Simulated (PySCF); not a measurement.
# Cl3Sn: levels of theory, part 4 of 4

Aim: for Cl3Sn, compare levels of theory; the runs are relaxation and vibrations and intensities.

PySCF 2.14.0; relaxation, b3lyp, def2-tzvpd, and further levels as typed in the inputs. Earlier steps stand in the parts before.

## Step 5: Vibrations and intensities: vibrations and intensities, pbe0, def2-tzvpd

It takes the final geometry of step 4.

run.py reads:

```python
from pyscf import gto, dft
from pyscf.hessian import thermo
import numpy as np
mol = gto.M(atom="mol.xyz", basis="def2-tzvpd", charge=-1, verbose=4)
mol.set(ecp='def2-tzvpd').build()
mf = dft.RKS(mol, xc="pbe0").density_fit().run(conv_tol=1e-9)
mol.verbose = 0; x = mol.atom_coords(); n = x.size; h = np.zeros((n, n + 3))
def point(d):
    m = mol.set_geom_(x + d.reshape(-1, 3), unit="Bohr", inplace=False); s = dft.RKS(m, xc="pbe0").density_fit()
    s.grids.level = 4
    s.run(mf.make_rdm1(), conv_tol=1e-10); g = s.nuc_grad_method(); g.grid_response = True
    return np.append(g.kernel(), s.dip_moment(unit="AU", verbose=0))
for k in range(n): d = np.zeros(n); d[k] = 0.01; h[k] = (point(d) - point(-d)) / 0.02
H = (h[:, :n] + h[:, :n].T) / 2
f = thermo.harmonic_analysis(mol, H.reshape(mol.natm, 3, mol.natm, 3).transpose(0, 2, 1, 3))
print("harmonic vibrations: frequency (1/cm), infrared intensity (km/mol)")
for w, q in zip(f["freq_wavenumber"], f["norm_mode"]): t = q.ravel() @ h[:, n:]; print(f"  {w.real - w.imag:9.2f} {974.88 * t @ t:9.2f}")
```

The run is started by

```console
$ python run.py
```

Standard output:

```text
[INPUT] num. atoms = 4
[INPUT] num. electrons = 102
[INPUT] charge = -1
[INPUT] spin (= nelec alpha-beta = 2S) = 0
[INPUT] symmetry False subgroup None
[INPUT] Mole.unit = angstrom
[INPUT] Symbol           X                Y                Z      unit          X                Y                Z       unit  Magmom
[INPUT]  1 Sn    -0.007740640000   0.000000000000   0.121451020000 AA   -0.014627689629   0.000000000000   0.229509165349 Bohr   0.0
[INPUT]  2 Cl     2.138934400000   0.000000000000   1.351332390000 AA    4.042000214411   0.000000000000   2.553648120354 Bohr   0.0
[INPUT]  3 Cl    -1.080573630000   1.856507340000   1.355644010000 AA   -2.041988218127   3.508290420845   2.561795901307 Bohr   0.0
[INPUT]  4 Cl    -1.080573630000  -1.856507340000   1.355644010000 AA   -2.041988218127  -3.508290420845   2.561795901307 Bohr   0.0

nuclear repulsion = 668.915444170411
number of shells = 66
number of NR pGTOs = 313
number of NR cGTOs = 194
basis = def2-tzvpd
ecp = {}

WARN: ECP not specified. The basis set def2-tzvpd include an ECP. Recommended ECP: def2-TZVPD.

******** <class 'pyscf.df.df_jk.DFRKS'> ********
method = DFRKS
initial guess = minao
damping factor = 0
level_shift factor = 0
DIIS = <class 'pyscf.scf.diis.CDIIS'>
diis_start_cycle = 1
diis_space = 8
diis_damp = 0
SCF conv_tol = 1e-09
SCF conv_tol_grad = None
SCF max_cycles = 50
direct_scf = False
XC library pyscf.dft.libxc version 7.0.0
    S. Lehtola, C. Steigemann, M. J.T. Oliveira, and M. A.L. Marques.,  SoftwareX 7, 1–5 (2018)
XC functionals = pbe0
    C. Adamo and V. Barone.,  J. Chem. Phys. 110, 6158 (1999)
    M. Ernzerhof and G. E. Scuseria.,  J. Chem. Phys. 110, 5029 (1999)
radial grids:
    Treutler-Ahlrichs [JCP 102, 346 (1995); DOI:10.1063/1.469408] (M4) radial grids

becke partition: Becke, JCP 88, 2547 (1988); DOI:10.1063/1.454033
pruning grids: <function nwchem_prune at 0x76f9b4981bc0>
grids dens level: 3
symmetrized grids: False
atomic radii adjust function: <function treutler_atomic_radii_adjust at 0x76f9b49828e0>
small_rho_cutoff = 0
Set gradient conv threshold to 3.16228e-05
Initial guess from minao.
tot grids = 78600
******** <class 'pyscf.df.df.DF'> ********
auxbasis = def2-tzvp-jkfit
init E= -1557.73494231594
  HOMO = -0.61526375225692  LUMO = -0.49017353549992  gap/eV = 3.40388
cycle= 1 E= -1593.10826758679  delta_E= -35.4  |g|= 2.83  |ddm|= 30.9
  HOMO = 0.13808911684211  LUMO = 0.148085628806714  gap/eV = 0.27202
cycle= 2 E= -1578.81884131106  delta_E= 14.3  |g|= 8.21  |ddm|= 35.2
  HOMO = -0.127501313025776  LUMO = 0.0888073208497969  gap/eV = 5.88606
cycle= 3 E= -1594.70871831115  delta_E= -15.9  |g|= 0.524  |ddm|= 34.4
  HOMO = -0.0621433048632325  LUMO = 0.131568041361887  gap/eV = 5.27115
cycle= 4 E= -1594.75113111924  delta_E= -0.0424  |g|= 0.287  |ddm|= 0.668
  HOMO = -0.0909622283898691  LUMO = 0.123056264277005  gap/eV = 5.82374
cycle= 5 E= -1594.76535784475  delta_E= -0.0142  |g|= 0.0468  |ddm|= 0.272
  HOMO = -0.102208058437635  LUMO = 0.115710198063401  gap/eV = 5.92986
cycle= 6 E= -1594.76604826278  delta_E= -0.00069  |g|= 0.0104  |ddm|=  0.1
  HOMO = -0.100960159168605  LUMO = 0.116767192397678  gap/eV = 5.92466
cycle= 7 E= -1594.7660794316  delta_E= -3.12e-05  |g|= 0.00346  |ddm|= 0.0123
  HOMO = -0.100970685963081  LUMO = 0.116760488919774  gap/eV = 5.92477
cycle= 8 E= -1594.76608200987  delta_E= -2.58e-06  |g|= 0.000636  |ddm|= 0.00333
  HOMO = -0.100951308279223  LUMO = 0.116791141263333  gap/eV = 5.92507
cycle= 9 E= -1594.76608209967  delta_E= -8.98e-08  |g|= 0.000209  |ddm|= 0.000597
  HOMO = -0.100933280047664  LUMO = 0.116801957216899  gap/eV = 5.92488
cycle= 10 E= -1594.7660821105  delta_E= -1.08e-08  |g|= 5.11e-05  |ddm|= 0.000275
  HOMO = -0.100935126648872  LUMO = 0.116801604290065  gap/eV = 5.92492
cycle= 11 E= -1594.76608211105  delta_E= -5.46e-10  |g|= 8.3e-06  |ddm|= 5.93e-05
  HOMO = -0.100933942021873  LUMO = 0.116803074222405  gap/eV = 5.92493
Extra cycle  E= -1594.76608211105  delta_E=    0  |g|= 9.86e-06  |ddm|= 1.84e-05
converged SCF energy = -1594.76608211105
harmonic vibrations: frequency (1/cm), infrared intensity (km/mol)
      93.06      0.62
      93.36      0.63
     116.52      3.26
     266.23    103.23
     266.30    103.50
     295.29     46.27
```

It took 2.7 min on 4 threads of Intel Xeon 6975P-C (Granite Rapids), shared host.

Harmonic frequencies from the force constants, with isotope-averaged masses (PySCF's default) and rigid motions projected out (i: imaginary):

| mode | cm⁻¹ | IR (km/mol) |
| --- | --- | --- |
| 1 | 93 | 0.6 |
| 2 | 93 | 0.6 |
| 3 | 117 | 3.3 |
| 4 | 266 | 103.2 |
| 5 | 266 | 103.5 |
| 6 | 295 | 46.3 |

## Step 6: The runs side by side

The summary covers parts 1 to 4.

| quantity | value |
| --- | --- |
| harmonic frequencies (step 3) | 89 to 281 cm⁻¹ |
| zero-point energy (step 3) | 0.066 eV |
| harmonic frequencies (step 5) | 93 to 295 cm⁻¹ |
| zero-point energy (step 5) | 0.070 eV |

In words: In step 3 all modes are real: a minimum. In step 5 all modes are real: a minimum.
